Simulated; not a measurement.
# H5AuC3NCl: checks on the settings of a gradient run, part 3 of 4

Aim: follow the field gradients at the nuclei of H5AuC3NCl through further changes. The cell is a measured structure from the Crystallography Open Database (COD). Its positions were relaxed in an earlier run. Planned: a check of chi_scale with grid; a check of lower_state_search; a check of ecutwfc with grid with shift; a check of ecutwfc with method with width.

DFT, PBE, plane-wave PAW, default files, scalar-relativistic, as far as a step names no other.

## Step 4: Trying other settings (basis.ecutwfc = 33.1 Ry, kpoints.mp_grid.grid = [8, 6, 4], kpoints.mp_grid.shift = [0.5, 0.5, 0.5])

The input, input.yaml:

```yaml
crystal:
  lattice:
    - [4.4742, 0.0, 0.0]
    - [0.0, 6.3259, 0.0]
    - [-1.0845482195, 0.0, 10.0372762067]
  atoms:
    - { symbol: H, position: [0.7470382151, 0.1030435674, 0.6954535913] }
    - { symbol: H, position: [0.2529617849, 0.6030435674, 0.3045464087] }
    - { symbol: H, position: [0.7459342213, 0.3851987047, 0.695092574] }
    - { symbol: H, position: [0.2540657787, 0.8851987047, 0.304907426] }
    - { symbol: H, position: [0.4959142, 0.2427881552, 0.4785411037] }
    - { symbol: H, position: [0.5040858, 0.7427881552, 0.5214588963] }
    - { symbol: H, position: [0.2323064218, 0.3838444589, 0.5644690845] }
    - { symbol: H, position: [0.7676935782, 0.8838444589, 0.4355309155] }
    - { symbol: H, position: [0.2331344722, 0.101802754, 0.5650176362] }
    - { symbol: H, position: [0.7668655278, 0.601802754, 0.4349823638] }
    - { symbol: C, position: [0.3342835569, 0.243884393, 0.9059870587] }
    - { symbol: C, position: [0.6657164431, 0.743884393, 0.0940129413] }
    - { symbol: C, position: [0.6017164656, 0.2438499395, 0.6914532707] }
    - { symbol: C, position: [0.3982835344, 0.7438499395, 0.3085467293] }
    - { symbol: C, position: [0.3753169576, 0.2430137034, 0.5674334588] }
    - { symbol: C, position: [0.6246830424, 0.7430137034, 0.4325665412] }
    - { symbol: Au, position: [0.1365679911, 0.2437690785, 0.065211345] }
    - { symbol: Au, position: [0.8634320089, 0.7437690785, 0.934788655] }
    - { symbol: "N", position: [0.4567514402, 0.2439198428, 0.8099776487] }
    - { symbol: "N", position: [0.5432485598, 0.7439198428, 0.1900223513] }
    - { symbol: Cl, position: [0.9154691641, 0.2435854025, 0.25873219] }
    - { symbol: Cl, position: [0.0845308359, 0.7435854025, 0.74126781] }
kpoints:
  mp_grid: { grid: [8, 6, 4], shift: [0.5, 0.5, 0.5] }
scf:
  occupations: { method: fermi_dirac, width: 0.02 }
hamiltonian:
  xc: pbe
  pseudopotentials: { kind: paw }
output:
  forces: true
  stress: true
  populations: true
  efg:
    quadrupole_moments_barn: { H: 0.00285783, Au: 0.547, "N": 0.02044, Cl: -0.08112 }
    contact_densities: true
  write_density: true
  write_potential: true
  elf: true
  volumetric_format: npy
basis:
  ecutwfc: "33.1 Ry"
```

Command:

```sh
dft run input.yaml --threads 1 --pin off --max-ram 3072MiB --backend cpu --events-out ev --progress --plain --runs-dir out
```

The log of the run:

```text
Warning: RAYON_NUM_THREADS=1 ignored (pool sized by the plan → 1); use --threads N
Au: output.efg is read without spin–orbit coupling, which moves field gradients at and beside such atoms by some per cent and up to a factor of two; PAW files take it under magnetization.noncollinear and magnetization.spin_orbit
Engine: dft, x86_64-unknown-linux-gnu
Pseudopotentials: kind: paw
Pseudopotential: H, paw, valence charge 1, recommended cutoff 420 eV (normal), H.paw
Pseudopotential: C, paw, valence charge 4, recommended cutoff 420 eV (normal), C.paw
Pseudopotential: Au, paw, valence charge 19, recommended cutoff 420 eV (normal), Au.paw
Pseudopotential: N, paw, valence charge 5, recommended cutoff 420 eV (normal), N.paw
Pseudopotential: Cl, paw, valence charge 7, recommended cutoff 420 eV (normal), Cl.paw
Functional definition: PBE
  parameter kappa = 0.804
  parameter beta = 0.06672455060314922
  exchange = pbe_x(kappa = kappa, mu = beta*pi^2/3)
  correlation = pbe_c(beta = beta)
Crystal: 22 atoms, lattice volume = 284.088 Å³
Basis set: ecut = 450.3484423711014 eV, 6177 PW (Γ), exchange–correlation on 64×90×144 points (8 copies of the dense FFT grid, shifted against one another)
Bands: 70, of which v1, the nominal top of the filled ones, is band 48 counted from 1 (47 counted from 0)
Symmetry: 2 space group operations
Space group: P21 (ITA 4), of the structure as read, at distance tolerance 6.6e-5 Å
k-points: 48 of 192 (time reversal used)
Non-local potential: H, projectors of the file, l = 0: 2, l = 1: 1
Non-local potential: C, projectors of the file, l = 0: 2, l = 1: 2, l = 2: 1
Non-local potential: Au, projectors of the file, l = 0: 3, l = 1: 2, l = 2: 2, l = 3: 1
Non-local potential: N, projectors of the file, l = 0: 2, l = 1: 2, l = 2: 1
Non-local potential: Cl, projectors of the file, l = 0: 2, l = 1: 2, l = 2: 2
PAW form: soft (Blöchl's): semilocal exchange-correlation on the pseudo side does not see the compensation charge
PAW one-centre angular grid: H, 110 points (default); XC on 64 Gauss nodes
PAW one-centre angular grid: C, 110 points (default); XC on 64 Gauss nodes
PAW one-centre angular grid: Au, 590 points (default); XC on 64 Gauss nodes
PAW one-centre angular grid: N, 110 points (default); XC on 64 Gauss nodes
PAW one-centre angular grid: Cl, 110 points (default); XC on 64 Gauss nodes
Initial density: superposition of atomic densities (neutral atoms: chi_scale 0, normalization atom), corrected by the library's trained network
Initial wavefunctions: pseudopotential atomic-orbital guess
Functional: x = pbe(κ = 0.804, μ = 0.2195149727645171), c = pbe(β = 0.06672455060314922)
SCF iter   1: F=—  HF=-30892.237758 eV  |F-HF|=—  |Δ(HF+E_count)|=         —  Δρ=5.92e-3  dr2=2.45e-1  ethr=1.77e-3  ⟨swp⟩=6.0  Hψ=14404  notcnv=0  defer=153
preconditioner: auto → Resta (q_TF=auto, 2.277 Å⁻¹)  ε∞=3.3  [insulator: Δε(μ)=3.458 eV  Ē_g=12.993 eV  σ=0.020 eV  W_gap=1.00  n_scr=58 (ndim 8)  ℏωp=19.7 eV  f_vac=0.087  D(μ)=0.00/eV (n_scr^D=0)  ε∞_Penn≈3.3]
SCF iter   2: F=—  HF=-30892.184432 eV  |F-HF|=—  |Δ(HF+E_count)|=   5.33e-2  Δρ=2.75e-3  dr2=3.17e-2  ethr=2.55e-4  ⟨swp⟩=2.1  Hψ=5591  notcnv=0  defer=781
SCF iter   3: F=—  HF=-30892.177834 eV  |F-HF|=—  |Δ(HF+E_count)|=   6.60e-3  Δρ=1.11e-3  dr2=9.02e-3  ethr=3.30e-5  ⟨swp⟩=3.0  Hψ=5062  notcnv=0  defer=781
SCF iter   4: F=—  HF=-30892.175734 eV  |F-HF|=—  |Δ(HF+E_count)|=   2.10e-3  Δρ=4.77e-4  dr2=8.70e-4  ethr=9.39e-6  ⟨swp⟩=2.4  Hψ=4340  notcnv=0  defer=781
SCF iter   5: F=—  HF=-30892.175728 eV  |F-HF|=—  |Δ(HF+E_count)|=   5.68e-6  Δρ=3.58e-4  dr2=4.15e-4  ethr=9.06e-7  ⟨swp⟩=2.0  Hψ=4484  notcnv=0  defer=781
SCF iter   6: F=—  HF=-30892.175681 eV  |F-HF|=—  |Δ(HF+E_count)|=   4.73e-5  Δρ=9.45e-5  dr2=2.63e-5  ethr=4.32e-7  ⟨swp⟩=2.0  Hψ=4196  notcnv=0  defer=781
SCF iter   7: F=—  HF=-30892.175774 eV  |F-HF|=—  |Δ(HF+E_count)|=   9.29e-5  Δρ=1.97e-5  dr2=1.14e-6  ethr=2.74e-8  ⟨swp⟩=2.6  Hψ=5030  notcnv=0  defer=781
SCF iter   8: F=—  HF=-30892.175775 eV  |F-HF|=—  |Δ(HF+E_count)|=   1.33e-6  Δρ=5.96e-6  dr2=1.28e-7  ethr=1.19e-9  ⟨swp⟩=2.0  Hψ=4325  notcnv=0  defer=781
SCF iter   9: F=-30892.175775 eV  HF=-30892.175775 eV  |F-HF|=7.19e-9  |Δ(HF+E_count)|=   1.43e-7  Δρ=1.65e-6  dr2=1.01e-8  ethr=1.04e-10  ⟨swp⟩=17.8  Hψ=27380  notcnv=0
SCF 1 converged in 9 iterations: F = -30892.175775 eV  dr2 = 1.01e-8
SCF converged after 9 iterations
Free energy (F): -30892.175775 eV
Harris-Foulkes:  -30892.175775 eV  (|F-HF|=7.19e-9)
Internal energy: -30892.175775 eV  (E = F + TS)
E sigma→0 (E₀):  -30892.175775 eV
Fermi energy:    3.588234 eV
--- Per-component energies (eV) ---
  E_band       = -1347.839928
  E_kinetic    = 2465.693858
  E_local      = -10971.428149  (includes V_loc(G=0)·N_el)
  E_nonlocal   = 478.616225
  E_hartree    = 4445.794268
  E_xc         = -1160.426080
  E_vxc        = -1408.220878  (∫ρ·V_xc dr)
  E_paw        = -21588.924213  (= ΣΔE_a)
  E_vpaw       = -804.078549  (= ΣTr[D̂ρ^β])
  E_aug_tail   = -0.006468  (compensation charges beyond the density's cutoff)
  E_ewald      = -4561.495216
  E_smearing   = -0.000000  (= −TS)
  E_closure    = -0.000000  (closes the sum)
  Σ components = -30892.175775   (vs F -30892.175775, Δ=0.00e0)
--- Forces (eV/Å), atoms counted from 1 ---
  atom   1  H     -0.00181528     0.00590575     0.00283692
  atom   2  H      0.00181528     0.00590575    -0.00283692
  atom   3  H     -0.00160516    -0.00605163     0.00160526
  atom   4  H      0.00160516    -0.00605163    -0.00160526
  atom   5  H     -0.00336802     0.00029744     0.00401756
  atom   6  H      0.00336802     0.00029744    -0.00401756
  atom   7  H      0.00111949    -0.00561147    -0.00134506
  atom   8  H     -0.00111949    -0.00561147     0.00134506
  atom   9  H      0.00196580     0.00591928    -0.00134711
  atom  10  H     -0.00196580     0.00591928     0.00134711
  atom  11  C      0.00705427    -0.00020902    -0.00877293
  atom  12  C     -0.00705427    -0.00020902     0.00877293
  atom  13  C      0.00436654    -0.00157661     0.00751783
  atom  14  C     -0.00436654    -0.00157661    -0.00751783
  atom  15  C     -0.00613168     0.00166881    -0.00648804
  atom  16  C      0.00613168     0.00166881     0.00648804
  atom  17  Au    -0.00006972     0.00013731    -0.00023981
  atom  18  Au     0.00006972     0.00013731     0.00023981
  atom  19  N     -0.00146711    -0.00106109     0.00397186
  atom  20  N      0.00146711    -0.00106109    -0.00397186
  atom  21  Cl     0.00015989     0.00058131    -0.00087386
  atom  22  Cl    -0.00015989     0.00058131     0.00087386
  max |Σ_I F_I| component: 1.68e-7 eV/Å
--- Stress (GPa, compression-positive) ---
        1.175312       0.000000       0.219211
        0.000000       1.147263      -0.000000
        0.219210      -0.000000       1.131517
  P = ⅓ Tr σ = 1.1514 GPa (11.514 kbar)
--- PAW observables at the nuclei: V_zz in 10²¹ V/m², potentials from the cell's mean, atoms counted from 1 ---
  atom   1  H  V_zz =    +2.502462   η = 0.0710   by run symmetry: allowed   C_q = +0.1729 MHz
            electrostatic potential = -37.896529 V   contact ρ = 3.230218 e/Å³
  atom   2  H  V_zz =    +2.502462   η = 0.0710   by run symmetry: allowed   C_q = +0.1729 MHz
            electrostatic potential = -37.896529 V   contact ρ = 3.230218 e/Å³
  atom   3  H  V_zz =    +2.502378   η = 0.0712   by run symmetry: allowed   C_q = +0.1729 MHz
            electrostatic potential = -37.896583 V   contact ρ = 3.230034 e/Å³
  atom   4  H  V_zz =    +2.502378   η = 0.0712   by run symmetry: allowed   C_q = +0.1729 MHz
            electrostatic potential = -37.896583 V   contact ρ = 3.230034 e/Å³
  atom   5  H  V_zz =    +2.728020   η = 0.0264   by run symmetry: allowed   C_q = +0.1885 MHz
            electrostatic potential = -38.450469 V   contact ρ = 3.257305 e/Å³
  atom   6  H  V_zz =    +2.728020   η = 0.0264   by run symmetry: allowed   C_q = +0.1885 MHz
            electrostatic potential = -38.450469 V   contact ρ = 3.257305 e/Å³
  atom   7  H  V_zz =    +2.737437   η = 0.0206   by run symmetry: allowed   C_q = +0.1892 MHz
            electrostatic potential = -38.564835 V   contact ρ = 3.277652 e/Å³
  atom   8  H  V_zz =    +2.737437   η = 0.0206   by run symmetry: allowed   C_q = +0.1892 MHz
            electrostatic potential = -38.564835 V   contact ρ = 3.277652 e/Å³
  atom   9  H  V_zz =    +2.735801   η = 0.0206   by run symmetry: allowed   C_q = +0.1890 MHz
            electrostatic potential = -38.564078 V   contact ρ = 3.277321 e/Å³
  atom  10  H  V_zz =    +2.735801   η = 0.0206   by run symmetry: allowed   C_q = +0.1890 MHz
            electrostatic potential = -38.564078 V   contact ρ = 3.277321 e/Å³
  atom  11  C  V_zz =    -4.425088   η = 0.0435   by run symmetry: allowed
            electrostatic potential = -408.770662 V   contact ρ = 870.394212 e/Å³
  atom  12  C  V_zz =    -4.425088   η = 0.0435   by run symmetry: allowed
            electrostatic potential = -408.770662 V   contact ρ = 870.394212 e/Å³
  atom  13  C  V_zz =    +4.409495   η = 0.1737   by run symmetry: allowed
            electrostatic potential = -408.822959 V   contact ρ = 866.268532 e/Å³
  atom  14  C  V_zz =    +4.409495   η = 0.1737   by run symmetry: allowed
            electrostatic potential = -408.822959 V   contact ρ = 866.268532 e/Å³
  atom  15  C  V_zz =    +1.286862   η = 0.0437   by run symmetry: allowed
            electrostatic potential = -410.578033 V   contact ρ = 866.326478 e/Å³
  atom  16  C  V_zz =    +1.286862   η = 0.0437   by run symmetry: allowed
            electrostatic potential = -410.578033 V   contact ρ = 866.326478 e/Å³
  atom  17  Au V_zz =   -50.465408   η = 0.0184   by run symmetry: allowed   C_q = -667.4757 MHz
            electrostatic potential = -16442.151200 V   contact ρ = 13078749.587436 e/Å³
  atom  18  Au V_zz =   -50.465408   η = 0.0184   by run symmetry: allowed   C_q = -667.4757 MHz
            electrostatic potential = -16442.151200 V   contact ρ = 13078749.587436 e/Å³
  atom  19  N  V_zz =    +1.341478   η = 0.1536   by run symmetry: allowed   C_q = +0.6630 MHz
            electrostatic potential = -507.679078 V   contact ρ = 1413.197685 e/Å³
  atom  20  N  V_zz =    +1.341478   η = 0.1536   by run symmetry: allowed   C_q = +0.6630 MHz
            electrostatic potential = -507.679078 V   contact ρ = 1413.197685 e/Å³
  atom  21  Cl V_zz =   +17.358793   η = 0.0331   by run symmetry: allowed   C_q = -34.0488 MHz
            electrostatic potential = -1772.608910 V   contact ρ = 24095.118774 e/Å³
  atom  22  Cl V_zz =   +17.358793   η = 0.0331   by run symmetry: allowed   C_q = -34.0488 MHz
            electrostatic potential = -1772.608910 V   contact ρ = 24095.118774 e/Å³
--- Band table (eV; the first three rows and the last of 48) ---
  k-point 0: bands = ["-101.9413", "-101.9413", "-53.8326", "-53.8324", "-53.1805", "-53.1761", "-53.1570", "-53.1561", "-16.8665", "-16.8566", "-12.4473", "-12.3763", "-11.7750", "-11.7473", "-9.3240", "-9.1228", "-5.9466", "-5.9238", "-4.9312", "-4.8916", "-4.6970", "-4.5130", "-3.4551", "-3.3651", "-2.4728", "-2.1688", "-1.9701", "-1.8837", "-1.8393", "-1.7486", "-1.2989", "-1.1258", "-0.9029", "-0.8333", "-0.5331", "-0.4954", "-0.4244", "-0.2592", "-0.1725", "-0.0261", "0.0462", "0.2418", "0.2760", "1.0730", "1.1700", "1.2295", "1.3123", "1.5778", "5.4266", "5.9927", "6.0645", "6.8464", "7.0394", "7.5438", "8.5434", "8.7371", "8.8217", "8.9498", "9.5837", "9.7145", "9.9381", "10.2319", "10.4584", "10.7663", "10.9948", "11.2016", "11.7496", "11.8603", "12.1381", "12.6018"]
  k-point 1: bands = ["-101.9413", "-101.9413", "-53.8326", "-53.8324", "-53.1805", "-53.1761", "-53.1570", "-53.1561", "-16.8656", "-16.8575", "-12.4606", "-12.3702", "-11.7747", "-11.7335", "-9.3346", "-9.1303", "-5.9540", "-5.8760", "-4.9471", "-4.8819", "-4.7008", "-4.5098", "-3.4733", "-3.3951", "-2.4367", "-2.1966", "-2.0128", "-1.8413", "-1.8069", "-1.7435", "-1.2441", "-1.2072", "-0.9207", "-0.7595", "-0.5946", "-0.5530", "-0.4140", "-0.2471", "-0.1702", "-0.0263", "0.0463", "0.2425", "0.2748", "1.0645", "1.1626", "1.2627", "1.3594", "1.5812", "5.4248", "6.0710", "6.1501", "6.8289", "6.9361", "7.3312", "8.4964", "8.7077", "8.8775", "9.0080", "9.3439", "9.6581", "10.0675", "10.4306", "10.7554", "10.8635", "10.9345", "11.0390", "11.7854", "12.0743", "12.2668", "12.4923"]
  k-point 2: bands = ["-101.9413", "-101.9413", "-53.8326", "-53.8324", "-53.1805", "-53.1761", "-53.1570", "-53.1561", "-16.8656", "-16.8575", "-12.4616", "-12.3702", "-11.7732", "-11.7331", "-9.3377", "-9.1294", "-5.9631", "-5.8664", "-4.9420", "-4.8740", "-4.7038", "-4.5070", "-3.4796", "-3.3947", "-2.4621", "-2.1565", "-2.0453", "-1.8496", "-1.8298", "-1.7242", "-1.3437", "-1.1248", "-0.8573", "-0.7322", "-0.6519", "-0.5505", "-0.4223", "-0.2431", "-0.1515", "-0.0254", "0.0483", "0.2479", "0.2764", "1.0523", "1.1687", "1.2637", "1.3600", "1.5669", "5.4229", "6.0961", "6.1368", "6.8428", "6.8883", "7.3436", "8.5295", "8.7732", "8.8381", "9.0057", "9.3365", "9.5655", "10.1191", "10.3613", "10.7239", "10.7858", "11.0405", "11.1267", "11.6948", "12.1155", "12.3248", "12.4760"]
  k-point 47: bands = ["-101.9413", "-101.9413", "-53.8326", "-53.8325", "-53.1789", "-53.1778", "-53.1567", "-53.1565", "-16.8413", "-16.8394", "-12.3882", "-12.3731", "-11.7403", "-11.7399", "-9.2732", "-9.2316", "-6.1062", "-6.0765", "-5.0375", "-5.0209", "-4.4887", "-4.4482", "-3.5581", "-3.5494", "-2.4575", "-2.3729", "-1.9436", "-1.8648", "-1.5909", "-1.5521", "-1.3499", "-1.2173", "-0.8521", "-0.7875", "-0.6296", "-0.5016", "-0.4351", "-0.3147", "-0.1981", "-0.1737", "0.2891", "0.3345", "0.6997", "0.8506", "1.0485", "1.1040", "1.2608", "1.4415", "5.4744", "5.6470", "6.6563", "6.7224", "7.5083", "7.6348", "8.7885", "8.9993", "9.1717", "9.2281", "9.3340", "9.4273", "10.3222", "10.3982", "10.6029", "10.6675", "10.7621", "11.0723", "11.1487", "11.5257", "11.6833", "11.9012"]
--- Löwdin populations: 22 sites ---
  site symbol       q [e]
     0      H      0.7815
     1      H      0.7815
     2      H      0.7815
     3      H      0.7815
     4      H      0.7974
     5      H      0.7974
     6      H      0.8096
     7      H      0.8096
     8      H      0.8096
     9      H      0.8096
    10      C      4.0407
    11      C      4.0407
    12      C      4.1634
    13      C      4.1634
    14      C      4.4418
    15      C      4.4418
    16     Au     18.5372
    17     Au     18.5372
    18      N      4.9441
    19      N      4.9441
    20     Cl      7.5044
    21     Cl      7.5044
  spilling = 0.008102 (of n_electrons = 96.000000)
```

It took 97 s on 1 thread of an x86-64 CPU, shared host; peak memory 1.1 GiB.

The run ends with gap on the mesh 3.66 eV, largest force 0.011 eV/Å, pressure 1.2 GPa.

Beside the values of step 1 (V_zz in 10²¹ V/m²):

```csv
site,atoms,"V_zz, PBE relaxed","V_zz, new settings","η, PBE relaxed","η, new settings"
H1,"1, 2, 3, …",2.51,2.50,0.07,0.07
H5,"5, 6",2.74,2.73,0.02,0.03
H7,"7, 8, 9, …",2.74,2.74,0.02,0.02
C11,"11, 12",-4.41,-4.43,0.04,0.04
C13,"13, 14",4.40,4.41,0.17,0.17
C15,"15, 16",1.28,1.29,0.04,0.04
Au,"17, 18",-50.5,-50.5,0.02,0.02
N,"19, 20",1.34,1.34,0.15,0.15
Cl,"21, 22",17.35,17.36,0.03,0.03
```

The sizes of the gradients above 0.15 moved by 0.3 % in the median, 0.7 % at the site that moves most (small gradients counted from 0.15; C15, 1.278 to 1.287). The free energy moved by -1.5 meV/atom.

Density in a lattice plane of the grid's cell (edges 4.47 and 10.10 Å, at 0.243 of the third edge), which holds H and C and Au and N and Cl.

Ten even steps from '0' (0.01 e/Å³) to '9' (12.26 e/Å³):
```
0001000000
0001100000
0001220000
0000221000
0000111000
0000011100
0000011000
0001110000
0001110000
0000110000
0000000000
0000000000
0000000000
1000000011
1000000010
1000000001
0110000000
2772000000
4982000000
1320000000
```
Columns run along the first of these edges and rows up along the second, over one cell in 10 and 20 even steps from the bottom left corner. Atoms in the plane (fractional): H at (0.50, 0.48), C at (0.33, 0.91), C at (0.60, 0.69), C at (0.38, 0.57), Au at (0.14, 0.07), N at (0.46, 0.81), Cl at (0.92, 0.26).

ELF in the same plane.

Ten even steps from '0' (0.00) to '9' (1.00):
```
3368663002
2670376100
0467767300
0168337200
0036786441
0000340563
0023794541
0365385100
0463175100
0135999600
0004999100
4200561024
8840000478
8861004887
6851005883
8521103887
3233200465
4665310012
5664320013
4533640023
```
Columns run along the first of these edges and rows up along the second, over one cell in 10 and 20 even steps from the bottom left corner. Atoms in the plane (fractional): H at (0.50, 0.48), C at (0.33, 0.91), C at (0.60, 0.69), C at (0.38, 0.57), Au at (0.14, 0.07), N at (0.46, 0.81), Cl at (0.92, 0.26).

Both are smooth fields of the valence electrons: close to the nuclei they are not physical.

Outside the cores ELF peaks at 1.00 at H; 0.94 on the C–C line, 0.7 Å from C; 0.90 on the C–N line, 0.7 Å from C.

(Continued in part 4 of 4.)
